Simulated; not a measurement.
# Ti3Al5: a test of stability by relaxation

Aim: for Ti3Al5, disturb the structure and relax it again and break the symmetry and see whether a relaxation comes back.

Computed with an electronic-structure code (DFT PBEsol, scalar-relativistic, plane waves, PAW, unless a step's input says otherwise).

1 further run of the same task is left out (set aside as unsound or not needed).

### 1 Starting point

Symmetry: P4/mmm, No. 123, tetragonal system. The conventional cell has a = 3.883 Å, b = 3.883 Å, c = 8.297 Å, α = 90.00°, β = 90.00°, γ = 90.00°. Ti (site symmetry 4/mmm) is surrounded by 4 Ti at 2.75 Å and 8 Al at 2.83 Å. Ti (site symmetry 4/mmm) has 12 Al at 2.75 to 2.86 Å in its first shell of neighbours. Al (site symmetry 2mm) is surrounded by 6 Al at 2.75 to 2.86 Å and 6 Ti at 2.83 to 2.86 Å. Around Al (site symmetry 4/mmm) lie 4 Ti at 2.75 Å and 8 Al at 2.86 Å.

Coordinates:

```xyz
8
Lattice="3.8833 0.0000 0.0000 0.0000 3.8833 0.0000 0.0000 0.0000 8.2969" Properties=species:S:1:pos:R:3 pbc="T T T"
Ti    0.0000    0.0000    4.1484
Ti    1.9416    1.9416    0.0000
Ti    1.9416    1.9416    4.1484
Al    0.0000    1.9416    2.0937
Al    0.0000    1.9416    6.2032
Al    1.9416    0.0000    2.0937
Al    1.9416    0.0000    6.2032
Al    0.0000    0.0000    0.0000
```

It goes back to an entry of the Materials Project, which need not be the stable form.

It is the result of an earlier relaxation at this level (volume 15.64 Å³/atom; gap on the mesh: none (metal)).

### 2 The undisturbed cell

File input.yaml:

```yaml
crystal:
  lattice:
    - [3.8832951173, 0.0, 0.0]
    - [0.0, 3.8832951173, 0.0]
    - [0.0, 0.0, 8.296884963]
  atoms:
    - { symbol: Ti, position: [0.0, 0.0, 0.5] }
    - { symbol: Ti, position: [0.5, 0.5, 0.0] }
    - { symbol: Ti, position: [0.5, 0.5, 0.5] }
    - { symbol: Al, position: [0.0, 0.5, 0.2523516165] }
    - { symbol: Al, position: [0.0, 0.5, 0.7476483835] }
    - { symbol: Al, position: [0.5, 0.0, 0.2523516165] }
    - { symbol: Al, position: [0.5, 0.0, 0.7476483835] }
    - { symbol: Al, position: [0.0, 0.0, 0.0] }
basis:
  ecutwfc: 420
kpoints:
  mp_grid: { grid: [10, 10, 4] }
hamiltonian:
  xc: pbesol
scf:
  occupations: { method: gaussian, width: 0.15 }
output:
  forces: true
  stress: true
  eigenvalues: true
  write_density: true
  write_potential: true
  elf: true
  volumetric_format: npy
```

Run with:

```
> dft run input.yaml --threads 2 --pin off --max-ram 5120MiB --backend cpu --events-out ev --progress --plain --runs-dir out
```

Standard output:

```text
Warning: RAYON_NUM_THREADS=2 ignored (pool sized by the plan → 2); use --threads N
Engine: dft, x86_64-unknown-linux-gnu
Pseudopotentials: kind: paw
Pseudopotential: Ti, paw, valence charge 12, recommended cutoff 420 eV (normal), Ti.paw
Pseudopotential: Al, paw, valence charge 3, recommended cutoff 420 eV (normal), Al.paw
Functional definition: PBEsol
  exchange = pbesol_x
  correlation = pbesol_c
Crystal: 8 atoms, lattice volume = 125.117 Å³
Basis set: ecut = 420 eV, 2483 PW (Γ), exchange–correlation on 54×54×120 points (8 copies of the dense FFT grid, shifted against one another)
Bands: 34, of which v1, the nominal top of the filled ones, is band 26 counted from 1 (25 counted from 0)
Symmetry: 16 space group operations
Space group: P4/mmm (ITA 123), of the structure as read, at distance tolerance 5.0e-5 Å
k-points: 63 of 400
Non-local potential: Ti, projectors of the file, l = 0: 3, l = 1: 2, l = 2: 3, l = 3: 1
Non-local potential: Al, projectors of the file, l = 0: 2, l = 1: 2, l = 2: 1
PAW form: soft (Blöchl's): semilocal exchange-correlation on the pseudo side does not see the compensation charge
PAW frozen core: Ti, regenerated for the run's functional, and the local potential with it (the file was generated under x = pbe(κ = 0.804, μ = 0.2195149727645171), c = pbe(β = 0.06672455060314922))
PAW frozen core: Al, regenerated for the run's functional, and the local potential with it (the file was generated under x = pbe(κ = 0.804, μ = 0.2195149727645171), c = pbe(β = 0.06672455060314922))
PAW one-centre angular grid: Ti, 590 points (default); XC on 64 Gauss nodes
PAW one-centre angular grid: Al, 110 points (default); XC on 64 Gauss nodes
Initial density: superposition of atomic densities (neutral atoms: chi_scale 0, normalization atom), corrected by the library's trained network
Initial wavefunctions: pseudopotential atomic-orbital guess
Functional: x = pbesol(κ = 0.804, μ = 0.12345679012345678), c = pbesol(β = 0.046)
SCF iter   1: F=—  HF=-10047.738622 eV  |F-HF|=—  |Δ(HF+E_count)|=         —  Δρ=1.28e-2  dr2=6.48e-1  ethr=1.77e-3  ⟨swp⟩=6.6  Hψ=9863  notcnv=0
preconditioner: auto → Kerker (q_TF=auto, 2.349 Å⁻¹)  [metal: Δε(μ)=0.024 eV  Ē_g=4.714 eV  σ=0.150 eV  W_gap=0.09  n_scr=30 (ndim 8)  ℏωp=17.2 eV  f_vac=0.000  D(μ)=4.90/eV (n_scr^D=38)]
SCF iter   2: F=—  HF=-10047.705232 eV  |F-HF|=—  |Δ(HF+E_count)|=   3.34e-2  Δρ=5.67e-3  dr2=1.50e-1  ethr=1.27e-3  ⟨swp⟩=2.0  Hψ=2820  notcnv=0  defer=11
SCF iter   3: F=—  HF=-10047.695949 eV  |F-HF|=—  |Δ(HF+E_count)|=   9.28e-3  Δρ=7.57e-4  dr2=8.80e-4  ethr=2.93e-4  ⟨swp⟩=2.0  Hψ=2177  notcnv=0  defer=11
SCF iter   4: F=—  HF=-10047.695833 eV  |F-HF|=—  |Δ(HF+E_count)|=   1.15e-4  Δρ=1.75e-4  dr2=1.28e-4  ethr=1.73e-6  ⟨swp⟩=2.0  Hψ=2658  notcnv=0  defer=11
SCF iter   5: F=—  HF=-10047.695816 eV  |F-HF|=—  |Δ(HF+E_count)|=   1.76e-5  Δρ=4.42e-5  dr2=4.26e-6  ethr=2.51e-7  ⟨swp⟩=2.0  Hψ=2563  notcnv=0  defer=11
SCF iter   6: F=—  HF=-10047.695803 eV  |F-HF|=—  |Δ(HF+E_count)|=   1.29e-5  Δρ=1.33e-5  dr2=3.13e-7  ethr=8.36e-9  ⟨swp⟩=2.1  Hψ=2949  notcnv=0  defer=91
SCF iter   7: F=-10047.695803 eV  HF=-10047.695803 eV  |F-HF|=6.88e-9  |Δ(HF+E_count)|=   6.10e-8  Δρ=2.61e-6  dr2=1.02e-8  ethr=1.96e-10  ⟨swp⟩=12.5  Hψ=12807  notcnv=0
SCF 1 converged in 7 iterations: F = -10047.695803 eV  dr2 = 1.02e-8
SCF converged after 7 iterations
Free energy (F): -10047.695803 eV
Harris-Foulkes:  -10047.695803 eV  (|F-HF|=6.88e-9)
Internal energy: -10047.635856 eV  (E = F + TS)
E sigma→0 (E₀):  -10047.665829 eV
Entropy (-TS):   -0.059947 eV (-7.493 meV/atom)
Fermi energy:    10.594705 eV
--- Per-component energies (eV) ---
  E_band       = -470.981547
  E_kinetic    = 940.392774
  E_local      = -3680.236151  (includes V_loc(G=0)·N_el)
  E_nonlocal   = 83.183862
  E_hartree    = 1616.979940
  E_xc         = -490.840700
  E_vxc        = -515.159814  (∫ρ·V_xc dr)
  E_paw        = -5343.925545  (= ΣΔE_a)
  E_vpaw       = -533.124811  (= ΣTr[D̂ρ^β])
  E_aug_tail   = 0.000336  (compensation charges beyond the density's cutoff)
  E_ewald      = -3173.704221
  E_core_change = 0.513848  (= ΣΔE_core)
  E_smearing   = -0.059947  (= −TS)
  E_closure    = -0.000000  (closes the sum)
  Σ components = -10047.695803   (vs F -10047.695803, Δ=0.00e0)
--- Forces (eV/Å), atoms counted from 1 ---
  atom   1  Ti     0.00000000     0.00000000     0.00000000
  atom   2  Ti     0.00000000     0.00000000     0.00000000
  atom   3  Ti     0.00000000     0.00000000     0.00000000
  atom   4  Al     0.00000000     0.00000000     0.00051851
  atom   5  Al     0.00000000     0.00000000    -0.00051851
  atom   6  Al     0.00000000     0.00000000     0.00051851
  atom   7  Al     0.00000000     0.00000000    -0.00051851
  atom   8  Al    -0.00000000     0.00000000     0.00000000
  max |Σ_I F_I| component: 1.73e-18 eV/Å
--- Stress (GPa, compression-positive) ---
        0.054499       0.000000       0.000000
        0.000000       0.054499       0.000000
        0.000000       0.000000      -0.135700
  P = ⅓ Tr σ = -0.0089 GPa (-0.089 kbar)
--- Band table (eV; the first three rows and the last of 63) ---
  k-point 0: bands = ["-45.8457", "-45.7038", "-45.3618", "-22.2487", "-22.2483", "-22.2483", "-22.2345", "-22.1823", "-22.1823", "-21.8325", "-21.5950", "-21.5950", "0.7035", "2.3751", "4.0564", "7.5593", "8.2283", "8.6186", "8.6186", "8.6874", "8.9742", "9.6616", "9.6616", "9.7733", "10.4134", "10.7755", "10.7755", "11.2714", "11.5896", "12.7015", "12.8003", "12.8509", "12.8509", "13.3108"]
  k-point 1: bands = ["-45.8457", "-45.7038", "-45.3618", "-22.2483", "-22.2483", "-22.2471", "-22.2361", "-22.1823", "-22.1823", "-21.8325", "-21.5950", "-21.5950", "0.8137", "1.9992", "4.6491", "7.2754", "7.5892", "8.6193", "8.6494", "8.6494", "9.5411", "9.5411", "9.6337", "9.7745", "10.5401", "10.9939", "10.9939", "11.2686", "11.2783", "12.7852", "12.7852", "12.8987", "12.9398", "12.9398"]
  k-point 2: bands = ["-45.8457", "-45.7038", "-45.3618", "-22.2483", "-22.2483", "-22.2448", "-22.2384", "-22.1823", "-22.1823", "-21.8325", "-21.5950", "-21.5950", "0.9881", "1.6392", "5.5136", "6.2750", "7.6226", "8.5495", "8.6855", "8.6855", "9.4339", "9.4339", "9.7757", "10.1402", "10.4996", "10.9950", "11.2459", "11.2459", "11.2657", "12.4738", "12.4738", "12.8663", "12.8663", "13.0536"]
  k-point 62: bands = ["-45.8437", "-45.6821", "-45.3801", "-22.2688", "-22.2688", "-22.2677", "-22.2677", "-22.2401", "-22.2190", "-21.8433", "-21.5452", "-21.5452", "4.6516", "5.3773", "5.3773", "6.0577", "6.0577", "6.0995", "6.4747", "6.6243", "8.1609", "8.1609", "9.5270", "9.5289", "9.5289", "9.8071", "10.1144", "11.9198", "12.0079", "12.2369", "12.4427", "12.6401", "12.8171", "12.9428"]
```

Run time: 8.6 s. Hardware: 2 threads of Intel Xeon Platinum 8259CL at 2.50GHz (Skylake/Cascade Lake), shared host; peak memory 0.58 GiB.

Density in a lattice plane of the grid's cell (edges 3.88 and 8.30 Å, at 0.000 of the third edge), which holds Ti and Al.

Ten even steps from ' ' (0.06 e/Å³) to '@' (10.23 e/Å³):
```
                        
                        
                        
                        
                        
                        
                        
                        
**==..              ..==
@@%%::              ::%%
**==..              ..==
                        
                        
                        
                        
                        
                        
                        
                        
                        
```
Columns run along the first of these edges and rows up along the second, over one cell in 12 and 20 even steps from the bottom left corner. Atoms in the plane (fractional): Ti at (0.00, 0.50), Al at (0.50, 0.25), Al at (0.50, 0.75), Al at (0.00, 0.00).

ELF in the same plane.

Values, 12 rows by 6 columns:
```
0.13 0.57 0.66 0.59 0.66 0.57
0.26 0.42 0.57 0.32 0.57 0.42
0.29 0.44 0.15 0.22 0.15 0.44
0.23 0.43 0.60 0.31 0.60 0.43
0.56 0.19 0.43 0.72 0.43 0.19
0.00 0.53 0.19 0.58 0.19 0.53
0.56 0.19 0.43 0.72 0.43 0.19
0.23 0.43 0.60 0.31 0.60 0.43
0.29 0.44 0.15 0.22 0.15 0.44
0.26 0.42 0.57 0.32 0.57 0.42
0.13 0.57 0.66 0.59 0.66 0.57
0.28 0.23 0.60 0.38 0.60 0.23
```
Columns run along the first of these edges and rows up along the second, over one cell in 6 and 12 even steps from the bottom left corner. Atoms in the plane (fractional): Ti at (0.00, 0.50), Al at (0.50, 0.25), Al at (0.50, 0.75), Al at (0.00, 0.00).

Both are smooth fields of the valence electrons: close to the nuclei they are not physical.

Maxima of ELF outside the ion cores: 0.75 beside Al, off the lines to its neighbours, 1.1 Å from Al; 0.69 on the Al–Al line, 1.1 Å from Al.

Reference values: F = -10047.6958 eV; pressure -0.01 GPa; largest force 0.001 eV/Å; gap on the mesh none (metal).

### 3 The disturbance

All Ti atoms moved 0.5 Å in one direction. Displacements in the unstrained cell, with the mean shift removed:

```csv
atom,ux (Å),uy (Å),uz (Å)
Ti1,-0.155,0.230,-0.145
Ti2,-0.155,0.230,-0.145
Ti3,-0.155,0.230,-0.145
Al4,0.093,-0.138,0.087
Al5,0.093,-0.138,0.087
Al6,0.093,-0.138,0.087
Al7,0.093,-0.138,0.087
Al8,0.093,-0.138,0.087
```

### 4 Single point of the disturbed structure

File input.yaml:

```yaml
crystal:
  lattice:
    - [3.8832951173, 0.0, 0.0]
    - [0.0, 3.8832951173, 0.0]
    - [0.0, 0.0, 8.296884963]
  atoms:
    - { symbol: Ti, position: [-0.0399012637, 0.0591085542, 0.4825503924] }
    - { symbol: Ti, position: [0.4600987363, 0.5591085542, -0.0174496076] }
    - { symbol: Ti, position: [0.4600987363, 0.5591085542, 0.4825503924] }
    - { symbol: Al, position: [0.0239407582, 0.4645348675, 0.2628213811] }
    - { symbol: Al, position: [0.0239407582, 0.4645348675, 0.7581181481] }
    - { symbol: Al, position: [0.5239407582, -0.0354651325, 0.2628213811] }
    - { symbol: Al, position: [0.5239407582, -0.0354651325, 0.7581181481] }
    - { symbol: Al, position: [0.0239407582, -0.0354651325, 0.0104697646] }
basis:
  ecutwfc: 420
kpoints:
  mp_grid: { grid: [10, 10, 4] }
hamiltonian:
  xc: pbesol
scf:
  occupations: { method: gaussian, width: 0.15 }
output:
  forces: true
  stress: true
  eigenvalues: true
```

Run with:

```
> dft run input.yaml --threads 2 --pin off --max-ram 5120MiB --backend cpu --events-out ev --progress --plain --runs-dir out
```

Standard output, cut to the lines that bear on the results:

```text
Warning: RAYON_NUM_THREADS=2 ignored (pool sized by the plan → 2); use --threads N
[...]
[... 4 set-up lines as earlier in the session ...]
[...]
Crystal: 8 atoms, lattice volume = 125.117 Å³
[...]
  atom   5  Al    -0.97730176     0.55262754    -1.02579991
  atom   6  Al    -0.83525871     1.65796803    -2.05226248
  atom   7  Al    -0.28261740     1.57672221    -1.37159837
  atom   8  Al    -1.94141698     2.32854301     0.05213234
[...]
--- Stress (GPa, compression-positive) ---
        6.008459      -1.617107       2.777588
       -1.617107       7.080617      -5.052238
        2.777588      -5.052237       9.936666
  P = ⅓ Tr σ = 7.6752 GPa (76.752 kbar)
--- Band table (eV; the first three rows and the last of 204) ---
[...]
```

Wall time 32 s (2 threads of Intel Xeon Platinum 8259CL at 2.50GHz (Skylake/Cascade Lake), shared host); peak memory 0.9 GiB.

[end of part 1 of 3]
